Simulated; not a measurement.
Program: an electronic-structure code.

Input file:

```yaml
accuracy: low
crystal:
  lattice:
    - [3.7409, -5.76815, 0.0]
    - [3.7409, 5.76815, 0.0]
    - [0.0, 0.0, 7.8832]
  atoms:
    - { symbol: H, position: [0.888, 0.388, 0.132] }
    - { symbol: H, position: [0.612, 0.112, 0.132] }
    - { symbol: H, position: [0.388, 0.888, 0.368] }
    - { symbol: H, position: [0.112, 0.612, 0.368] }
    - { symbol: H, position: [0.3608, 0.2752, 0.3135] }
    - { symbol: H, position: [0.1392, 0.2248, 0.3135] }
    - { symbol: H, position: [0.2752, 0.3608, 0.1865] }
    - { symbol: H, position: [0.2248, 0.1392, 0.1865] }
    - { symbol: H, position: [0.6392, 0.7248, 0.1865] }
    - { symbol: H, position: [0.8608, 0.7752, 0.1865] }
    - { symbol: H, position: [0.7248, 0.6392, 0.3135] }
    - { symbol: H, position: [0.7752, 0.8608, 0.3135] }
    - { symbol: P, position: [0.75, 0.25, 0.027855] }
    - { symbol: P, position: [0.25, 0.75, 0.472145] }
    - { symbol: "N", position: [0.25, 0.25, 0.25] }
    - { symbol: "N", position: [0.75, 0.75, 0.25] }
    - { symbol: O, position: [0.63721, 0.36279, 0.43095] }
    - { symbol: O, position: [0.86279, 0.13721, 0.43095] }
    - { symbol: O, position: [0.36279, 0.63721, 0.06905] }
    - { symbol: O, position: [0.13721, 0.86279, 0.06905] }
    - { symbol: H, position: [0.888, 0.388, 0.632] }
    - { symbol: H, position: [0.612, 0.112, 0.632] }
    - { symbol: H, position: [0.388, 0.888, 0.868] }
    - { symbol: H, position: [0.112, 0.612, 0.868] }
    - { symbol: H, position: [0.3608, 0.2752, 0.8135] }
    - { symbol: H, position: [0.1392, 0.2248, 0.8135] }
    - { symbol: H, position: [0.2752, 0.3608, 0.6865] }
    - { symbol: H, position: [0.2248, 0.1392, 0.6865] }
    - { symbol: H, position: [0.6392, 0.7248, 0.6865] }
    - { symbol: H, position: [0.8608, 0.7752, 0.6865] }
    - { symbol: H, position: [0.7248, 0.6392, 0.8135] }
    - { symbol: H, position: [0.7752, 0.8608, 0.8135] }
    - { symbol: P, position: [0.75, 0.25, 0.527855] }
    - { symbol: P, position: [0.25, 0.75, 0.972145] }
    - { symbol: "N", position: [0.25, 0.25, 0.75] }
    - { symbol: "N", position: [0.75, 0.75, 0.75] }
    - { symbol: O, position: [0.63721, 0.36279, 0.93095] }
    - { symbol: O, position: [0.86279, 0.13721, 0.93095] }
    - { symbol: O, position: [0.36279, 0.63721, 0.56905] }
    - { symbol: O, position: [0.13721, 0.86279, 0.56905] }
basis:
  ecutwfc: 420.0
kpoints:
  mp_grid: { grid: [2, 2, 2] }
hamiltonian:
  xc: pbe
  dispersion: d3bj
scf:
  occupations: { method: fermi_dirac, width: 0.05 }
  lower_state_search: "off"
md:
  timestep: 0.5
  n_steps: 400
  ensemble: npt_langevin
  temperature: 1200.0
  initial_velocities: maxwell_boltzmann
  seed: 798728
  friction: 0.005
  pressure: 20.0
  fix_cell: [angles]
```

Run as:

```bash
$ dft run input.yaml --threads 1 --pin off --max-ram 3072MiB --backend cpu --events-out ev --progress --plain --runs-dir out
```

Problem. What happens?

Solution. The program refused the input.

```
Error: invalid value for `md.fix_cell`: [angles] moves the lengths of a cell of three orthogonal vectors, or of a hexagonal pair and its axis, to one part in 10,000 — type the conventional cell (crystal.reduce_to_primitive: false), its vectors to more digits where they are rounded, or move the angles too (md.fix_cell: [])
```

Timing: the PBE-D3(BJ) dynamics run behind this (40 atoms in its input) lasted 0.07 s of wall time on one thread of Arm Neoverse V1, with a peak memory of 0.092 GiB. The host was shared with other jobs. The program was a development build.
